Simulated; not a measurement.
# BH7OSSi2: one molecule under many settings

How do the results and run time of BH7OSSi2 respond when the settings are drawn wide?

Method: the settings change from run to run; program: unnamed code, Gaussian basis.

## Step 1: The geometry

The structure was relaxed beforehand with PBE0-D4 in a triple-zeta def2 set.

12 atoms, charge 0, spin multiplicity 1.

Atoms are counted from 1 here; the program's logs count them from 0.

Bond lengths: Si1–O2 1.637 Å, Si1–H6 1.487 Å, Si1–H7 1.483 Å, Si1–H8 1.487 Å, O2–Si3 1.651 Å, Si3–B4 1.999 Å, Si3–H9 1.492 Å, Si3–H10 1.492 Å, B4–S5 1.760 Å, B4–H11 1.194 Å, S5–H12 1.348 Å. Angles: O2–Si1–H6 110.4°, O2–Si1–H7 107.8°, O2–Si1–H8 110.4°, H6–Si1–H7 109.6°, H6–Si1–H8 109.0°, H7–Si1–H8 109.6°, Si1–O2–Si3 142.0°, O2–Si3–B4 108.2°, O2–Si3–H9 109.1°, O2–Si3–H10 109.1°, B4–Si3–H9 111.6°, B4–Si3–H10 111.6°, H9–Si3–H10 107.3°, Si3–B4–S5 120.4°, Si3–B4–H11 124.4°, S5–B4–H11 115.2°, B4–S5–H12 98.7°.

As a file:

```csv
atom,x (Å),y (Å),z (Å)
Si1,-1.2326,0.6615,1.7377
O2,-0.3845,0.1400,0.4385
Si3,1.0855,0.2833,-0.2989
B4,1.0876,-0.8853,-1.9210
S5,-0.3346,-1.8343,-2.3369
H6,-1.4047,2.1372,1.6858
H7,-2.5620,0.0039,1.7057
H8,-0.5272,0.3004,2.9955
H9,2.1543,-0.1123,0.6640
H10,1.3159,1.7142,-0.6532
H11,2.0128,-1.0010,-2.6670
H12,-1.1334,-1.4627,-1.3163
```

## Step 2: PBE/cc-pVTZ-DK

Options: charge +1, multiplicity 2.

in.yaml

```yaml
crystal:
  periodic: [false, false, false]
  atoms:
    - {symbol: Si, position_ang: [-1.232624, 0.661499, 1.737748]}
    - {symbol: O, position_ang: [-0.384547, 0.140005, 0.438451]}
    - {symbol: Si, position_ang: [1.085497, 0.283331, -0.298925]}
    - {symbol: B, position_ang: [1.087565, -0.885312, -1.921020]}
    - {symbol: S, position_ang: [-0.334609, -1.834272, -2.336942]}
    - {symbol: H, position_ang: [-1.404678, 2.137156, 1.685801]}
    - {symbol: H, position_ang: [-2.562003, 0.003921, 1.705685]}
    - {symbol: H, position_ang: [-0.527233, 0.300375, 2.995543]}
    - {symbol: H, position_ang: [2.154285, -0.112258, 0.664026]}
    - {symbol: H, position_ang: [1.315906, 1.714180, -0.653223]}
    - {symbol: H, position_ang: [2.012758, -1.001006, -2.666962]}
    - {symbol: H, position_ang: [-1.133418, -1.462717, -1.316284]}
basis:
  gaussian: {orbitals: cc-pVTZ-DK}
total_charge: 1
magnetization: {spin_polarized: true, initial_magnetization: 1}
hamiltonian: {xc: {name: PBE}}
```

Launch:

```
$ dft run in.yaml --threads 4 --pin off --events-out ev --progress --plain --max-ram 10444MiB
```

The log of the run:

```text
Functional definition: PBE
  name "PBE"
  cite "Perdew, Burke & Ernzerhof, Phys. Rev. Lett. 77, 3865 (1996) doi:10.1103/PhysRevLett.77.3865"
  parent pbe
  parameter kappa = 0.804
  parameter beta = 0.06672455060314922
  exchange = pbe_x(kappa = kappa, mu = beta*pi^2/3)
  correlation = pbe_c(beta = beta)
1608 factors; their error is unknown
mean field evaluation 1: about -29453.8553 eV, gradient 6.5e1 eV
mean field evaluation 2: about -29259.9448 eV, gradient 1.5e2 eV
mean field evaluation 4: about -29463.8110 eV, gradient 3.0e1 eV
mean field evaluation 8: about -29470.7378 eV, gradient 4.3e0 eV
mean field evaluation 16: about -29470.9459 eV, gradient 4.6e-2 eV
mean field evaluation 32: about -29470.8684 eV, gradient 4.8e-5 eV
mean field evaluation 64: about -29470.5646 eV, gradient 8.3e-1 eV
mean field -29470.86843170 eV, -1083.0344387930 hartree, gradient 3.3e-6 eV, S^2 0.751932; 8 other end points of the search recorded, 0 dependent functions left out
reference -29470.86848563 eV, -1083.0344407749 hartree; 32, 31 occupied and 228, 229 virtual orbitals, 1608 factors
Total energy: -29470.86848563 eV, -1083.0344407749 hartree
Relativity: scalar
```

Run time: 14 s. Hardware: 4 threads of Arm Neoverse V1, shared host; peak memory 0.59 GiB.

⟨S²⟩ 0.752.

## Step 3: RPA/def2-TZVP

This run has high accuracy.

in.yaml: that of step 2 with these lines changed.

```diff
@@ -16,5 +16,5 @@
 basis:
-  gaussian: {orbitals: cc-pVTZ-DK}
-total_charge: 1
-magnetization: {spin_polarized: true, initial_magnetization: 1}
-hamiltonian: {xc: {name: PBE}}
+  gaussian: {orbitals: def2-TZVP}
+hamiltonian: {xc: {name: HF}}
+correlation: {method: rpa}
+accuracy: high
```

The command is unchanged.

The log of the run:

```text
Functional definition: HF
  name "HF"
  cite "Fock, Z. Phys. 61, 126 (1930) doi:10.1007/BF01340294"
  parent pbe
  exchange = exact_x
  correlation = 0
3968 factors; integrals over basis functions are off by at most 2.3e-8 eV
mean field evaluation 1: about -29362.6066 eV, gradient 3.8e1 eV
mean field evaluation 2: about -29362.8501 eV, gradient 3.9e1 eV
mean field evaluation 4: about -29366.5424 eV, gradient 4.4e0 eV
mean field evaluation 8: about -29366.6317 eV, gradient 2.4e-1 eV
mean field evaluation 16: about -29366.6321 eV, gradient 1.7e-8 eV
mean field -29366.63210677 eV, -1079.2038245058 hartree, gradient 3.2e-8 eV, S^2 0.000000; 0 other end points of the search recorded, 0 dependent functions left out
17 core orbitals not correlated: weight in the atoms' cores, before any rotation towards them, 1.000 or more for the frozen orbitals, at most 0.000 for the correlated occupied ones
reference -29366.63210677 eV, -1079.2038245058 hartree; 15, 15 occupied and 183, 183 virtual orbitals, 3968 factors
Total energy: -29391.42983176 eV, -1080.1151240904 hartree
```

Wall time 18 s (4 threads of Arm Neoverse V1, shared host); peak memory 1.6 GiB.

## Step 4: RPA/aug-cc-pVTZ

This run has charge -1, multiplicity 2, restricted open-shell orbitals.

in.yaml: that of step 3 with these lines changed.

```diff
@@ -16,5 +16,6 @@
 basis:
-  gaussian: {orbitals: def2-TZVP}
+  gaussian: {orbitals: aug-cc-pVTZ}
+total_charge: -1
+magnetization: {spin_polarized: false, initial_magnetization: 1}
 hamiltonian: {xc: {name: HF}}
 correlation: {method: rpa}
-accuracy: high
```

Launched as before.

The log of the run:

```text
Functional definition: HF
  name "HF"
  cite "Fock, Z. Phys. 61, 126 (1930) doi:10.1007/BF01340294"
  parent pbe
  exchange = exact_x
  correlation = 0
2254 factors; integrals over basis functions are off by at most 1.5e-3 eV
mean field evaluation 1: about -29362.7304 eV, gradient 2.9e1 eV
mean field evaluation 2: about -29362.7494 eV, gradient 2.9e1 eV
mean field evaluation 4: about -29365.7462 eV, gradient 5.7e0 eV
mean field evaluation 8: about -29365.9879 eV, gradient 7.7e-1 eV
mean field evaluation 16: about -29365.9998 eV, gradient 7.0e-4 eV
mean field evaluation 32: about -29365.9998 eV, gradient 7.7e-8 eV
mean field evaluation 64: about -29365.9997 eV, gradient 4.9e-2 eV
mean field evaluation 96: about -29365.9986 eV, gradient 2.6e-1 eV
mean field evaluation 128: about -29365.9995 eV, gradient 5.9e-2 eV
mean field evaluation 160: about -29365.4254 eV, gradient 6.6e0 eV
mean field evaluation 192: about -29365.5196 eV, gradient 4.6e0 eV
mean field evaluation 224: about -29365.8363 eV, gradient 6.2e-1 eV
mean field -29366.01173509 eV, -1079.1810262669 hartree, gradient 2.0e-6 eV, S^2 0.750000; 21 other end points of the search recorded, 0 dependent functions left out
mean field evaluation 256: about -29366.0932 eV, gradient 1.2e0 eV
mean field evaluation 288: about -29365.9463 eV, gradient 1.7e0 eV
17 core orbitals not correlated: weight in the atoms' cores, before any rotation towards them, 1.000 or more for the frozen orbitals, at most 0.000 for the correlated occupied ones
reference -29366.01173509 eV, -1079.1810262669 hartree; 16, 15 occupied and 370, 371 virtual orbitals, 2254 factors
Total energy: -29393.39937235 eV, -1080.1875033720 hartree
```

Wall time 6.1 min (4 threads of Arm Neoverse V1, shared host); peak memory 2.5 GiB.

## Step 5: RPBE/6-31G*

Set apart from the defaults: relativity set to none.

in.yaml: that of step 4 with these lines changed.

```diff
@@ -16,6 +16,3 @@
 basis:
-  gaussian: {orbitals: aug-cc-pVTZ}
-total_charge: -1
-magnetization: {spin_polarized: false, initial_magnetization: 1}
-hamiltonian: {xc: {name: HF}}
-correlation: {method: rpa}
+  gaussian: {orbitals: "6-31G*"}
+hamiltonian: {xc: {name: RPBE}, pseudopotentials: {relativity: none}}
```

The command is unchanged.

The log of the run:

```text
Functional definition: RPBE
  name "RPBE"
  cite "Hammer, Hansen & Nørskov, Phys. Rev. B 59, 7413 (1999) doi:10.1103/PhysRevB.59.7413"
  cite "Perdew, Burke & Ernzerhof, Phys. Rev. Lett. 77, 3865 (1996) doi:10.1103/PhysRevLett.77.3865"
  parameter kappa = 0.804
  parameter beta = 0.06672455060314922
  exchange = rpbe_x(kappa = kappa, mu = beta*pi^2/3)
  correlation = pbe_c(beta = beta)
1214 factors; their error is unknown
mean field evaluation 1: about -29419.5815 eV, gradient 5.7e1 eV
mean field evaluation 2: about -29388.9136 eV, gradient 1.3e2 eV
mean field evaluation 4: about -29425.6064 eV, gradient 1.1e1 eV
mean field evaluation 8: about -29425.9811 eV, gradient 1.4e-1 eV
mean field evaluation 16: about -29425.8777 eV, gradient 6.8e-5 eV
mean field -29425.87768150 eV, -1081.3810592189 hartree, gradient 6.8e-5 eV, S^2 0.000000; 0 other end points of the search recorded, 0 dependent functions left out
reference -29425.87772618 eV, -1081.3810608609 hartree; 32, 32 occupied and 69, 69 virtual orbitals, 1214 factors
Total energy: -29425.87772618 eV, -1081.3810608609 hartree
```

It took 1 s on 4 threads of Arm Neoverse V1, shared host.

## Step 6: r2SCAN/x2c-TZVPPall

This run has atoms shaken by 0.15 Å, high accuracy, the search for lower states set to off.

in.yaml

```yaml
crystal:
  periodic: [false, false, false]
  atoms:
    - {symbol: Si, position_ang: [-1.254349, 0.579164, 1.639868]}
    - {symbol: O, position_ang: [-0.625239, 0.027006, 0.438856]}
    - {symbol: Si, position_ang: [0.950701, 0.356673, -0.214770]}
    - {symbol: B, position_ang: [1.256348, -0.683252, -1.807156]}
    - {symbol: S, position_ang: [-0.257300, -1.880605, -2.554065]}
    - {symbol: H, position_ang: [-1.347368, 2.101833, 1.613825]}
    - {symbol: H, position_ang: [-2.477349, 0.035898, 1.859991]}
    - {symbol: H, position_ang: [-0.775097, 0.540245, 2.918509]}
    - {symbol: H, position_ang: [2.287685, 0.040832, 0.855613]}
    - {symbol: H, position_ang: [1.211786, 1.618477, -0.605062]}
    - {symbol: H, position_ang: [2.045590, -1.207536, -2.469015]}
    - {symbol: H, position_ang: [-1.140864, -1.403037, -1.186455]}
basis:
  gaussian: {orbitals: x2c-TZVPPall}
hamiltonian: {xc: {name: r2SCAN}}
accuracy: high
scf: {lower_state_search: off}
```

Same command.

The log of the run:

```text
Functional definition: r2SCAN
  name "r2SCAN"
  cite "Furness, Kaplan, Ning, Perdew & Sun, J. Phys. Chem. Lett. 11, 8208 (2020) doi:10.1021/acs.jpclett.0c02405"
  cite "Furness, Kaplan, Ning, Perdew & Sun, J. Phys. Chem. Lett. 11, 9248 (2020) doi:10.1021/acs.jpclett.0c03077"
  parent r2scan
  parameter k0 = 0.174
  parameter k1 = 0.065
  parameter a1 = 4.9479
  exchange = r2scan_x(k0 = k0, k1 = k1, a1 = a1)
  correlation = r2scan_c
these checks for a lower state are left out or cut short: stability, starts, cluster_reference, orbital_swaps, neighbouring_geometries, increment
5029 factors; integrals over basis functions are off by at most 4.0e-8 eV
mean field evaluation 1: about -29481.4818 eV, gradient 6.2e1 eV
mean field evaluation 2: about -29454.1316 eV, gradient 1.3e2 eV
mean field evaluation 4: about -29488.6084 eV, gradient 1.0e1 eV
mean field evaluation 8: about -29488.9637 eV, gradient 5.7e-1 eV
mean field evaluation 16: about -29488.9517 eV, gradient 1.4e-4 eV
mean field -29488.95168913 eV, -1083.6989862461 hartree, gradient 6.2e-8 eV, S^2 0.000000; 0 other end points of the search recorded, 0 dependent functions left out
reference -29488.95169024 eV, -1083.6989862868 hartree; 32, 32 occupied and 254, 254 virtual orbitals, 5029 factors
Total energy: -29488.95169024 eV, -1083.6989862868 hartree
Relativity: scalar
Checks for a lower state left out: stability, starts, cluster_reference, orbital_swaps, neighbouring_geometries, increment
```

It took 19 s on 4 threads of Arm Neoverse V1, shared host; peak memory 1.7 GiB.

(Continued in part 2 of 2.)
